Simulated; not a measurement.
# BaLiF3 (Pm-3m): displacement scan with seeded SCF runs from a Python script

The task is a displacement scan with seeded SCF runs, for BaLiF3 (Pm-3m).

All numbers are computed with the Python package of the program. Level of theory: DFT PBEsol, plane waves, PAW.

**1. Starting point**

Symmetry: Pm-3m, No. 221, cubic system. Conventional cell: a = 3.989 Å, b = 3.989 Å, c = 3.989 Å, α = 90.00°, β = 90.00°, γ = 90.00°. Around Ba (site symmetry m-3m) lie 12 F at 2.82 Å. Li (site symmetry m-3m) is surrounded by 6 F at 1.99 Å. F (site symmetry 4/mmm) has 2 Li at 1.99 Å and 4 Ba at 2.82 Å as nearest neighbours.

Input file balif3.xyz:

```xyz
5
Lattice="3.98858164 0.0 0.0 0.0 3.98858164 0.0 0.0 0.0 3.98858164" Properties=species:S:1:pos:R:3 pbc="T T T"
Ba    0.00000000    0.00000000    0.00000000
Li    1.99429082    1.99429082    1.99429082
F     0.00000000    1.99429082    1.99429082
F     1.99429082    1.99429082    0.00000000
F     1.99429082    0.00000000    1.99429082
```

**2. The code**

Input file run_walk.py:

```python
from dataclasses import dataclass

import dft as az
import numpy as np


@dataclass(frozen=True)
class Options:
    xc: str = 'pbesol'
    cutoff: int = 320
    k_spacing: float = 0.4
    filling: str = 'fixed'


opts = Options()


def main() -> None:
    system = az.Crystal.from_extxyz('balif3.xyz')

    start = np.array(system.resolved().sites[3].position)
    previous, rows = None, []
    for step in range(6):
        target = start + step * 0.015 * np.eye(3)[0]
        calculation = (
            system.move(3, to=target).calculation()
            .functional(opts.xc)
            .basis(opts.cutoff, xc_grid=3)
            .kpoints(spacing=opts.k_spacing)
            .occupations(opts.filling)
            .forces()
        )
        session = calculation.session()
        if previous is not None:
            session.seed_next_step(previous)
        previous = session.plan(retain='wavefunctions').execute()
        report = previous.report
        shift = float(np.linalg.norm((target - start) @ np.array(report['lattice']['cell_ang'])))
        rows.append((step, shift, report['lagrangian_ev'], float(np.linalg.norm(report['forces_ev_ang'][3])), report['n_iterations'], report['n_symmetry_ops']))
    rows = [(row[0], row[1], 1000 * (row[2] - rows[0][2]), *row[3:]) for row in rows]
    for row in rows:
        print('; '.join(f'{name} = {round(v, 4) if isinstance(v, float) else v}' for name, v in zip(['step', 'moved A', 'dE meV', 'force on it eV/A', 'iterations', 'symmetry operations'], row)))


if __name__ == '__main__':
    main()
```

**3. What the engine is handed**

The engine receives this input (first run):

```yaml
crystal:
  lattice:
    - [3.98858164, 0.0, 0.0]
    - [0.0, 3.98858164, 0.0]
    - [0.0, 0.0, 3.98858164]
  atoms:
    - { symbol: Ba, position: [0.0, 0.0, 0.0] }
    - { symbol: Li, position: [0.5, 0.5, 0.5] }
    - { symbol: F, position: [0.0, 0.5, 0.5] }
    - { symbol: F, position: [0.5, 0.5, 0.0] }
    - { symbol: F, position: [0.5, 0.0, 0.5] }
basis:
  ecutwfc: 320.0
  xc_grid: 3
kpoints:
  mp_grid:
    kspacing: 0.4
hamiltonian:
  xc: pbesol
scf:
  occupations:
    method: fixed
output:
  forces: true
```

**4. Launch**

Launch:

```console
python run_walk.py
```

What it wrote:

```text
DeckWarning: basis.ecutwfc = 320 eV is below the records' recommended 420 eV, and the density's cutoff is lower with it unless basis.ecutrho_ratio is high enough to keep the records' density cutoff: compare with a run at a higher cutoff
step = 0; moved A = 0.0; dE meV = 0.0; force on it eV/A = 0.0; iterations = 6; symmetry operations = 48
step = 1; moved A = 0.0598; dE meV = 3.7343; force on it eV/A = 0.1253; iterations = 7; symmetry operations = 4
step = 2; moved A = 0.1197; dE meV = 15.0915; force on it eV/A = 0.2557; iterations = 7; symmetry operations = 4
step = 3; moved A = 0.1795; dE meV = 34.5502; force on it eV/A = 0.397; iterations = 7; symmetry operations = 4
step = 4; moved A = 0.2393; dE meV = 62.9302; force on it eV/A = 0.5548; iterations = 7; symmetry operations = 4
step = 5; moved A = 0.2991; dE meV = 101.3548; force on it eV/A = 0.7333; iterations = 7; symmetry operations = 4
```

(Warnings from the package without file and line.)

It took 16 s on 1 thread of Arm Neoverse V2, shared host; peak memory 0.4 GiB.

**5. What changed from run to run**

The engine's inputs for some of the other runs:

Run 2, against run 1:

```diff
@@ -10 +10 @@
-    - { symbol: F, position: [0.5, 0.5, 0.0] }
+    - { symbol: F, position: [0.515, 0.5, 0.0] }
```

Run 3, against run 1:

```diff
@@ -10 +10 @@
-    - { symbol: F, position: [0.5, 0.5, 0.0] }
+    - { symbol: F, position: [0.53, 0.5, 0.0] }
```

Run 6, against run 1:

```diff
@@ -10 +10 @@
-    - { symbol: F, position: [0.5, 0.5, 0.0] }
+    - { symbol: F, position: [0.575, 0.5, 0.0] }
```

Lines on the test bed's own set-up are left out of the output.

**6. Run by run**

The 6 runs, in the order started:

```tsv
run	shift of atom 4 from run 1 (Å)	energy from run 1 (meV/atom)	gap on the mesh (eV)	SCF cycles	CPU time (s)
1	0.000	0.00	6.56	6	0.77
2	0.060	0.75	6.55	7	2.9
3	0.120	3.02	6.55	7	2.9
4	0.179	6.91	6.55	7	2.9
5	0.239	12.59	6.55	7	2.9
6	0.299	20.27	6.54	7	2.9
```

**7. Summary of results**

| quantity | value |
| --- | --- |
| runs compared | 6 |
| range of energy | 20.27 meV/atom |
| lowest point, shift of atom 4 from run 1 (Å) | 0.000 |

What this shows: Runs 1, 2, 3, 4, 5, 6: each has a cutoff under the recommended one, so what rests on them isn't a property of the system. The lowest point is at the first value of the scan; the highest lies 20.3 meV/atom above it. Caveats:
- The cutoff lies under the one recommended for these potentials.
- The structure comes from a database of computed cells and needn't be a stable or known phase.
- The first step keeps the crystal's symmetry; the moved atom lowers it.
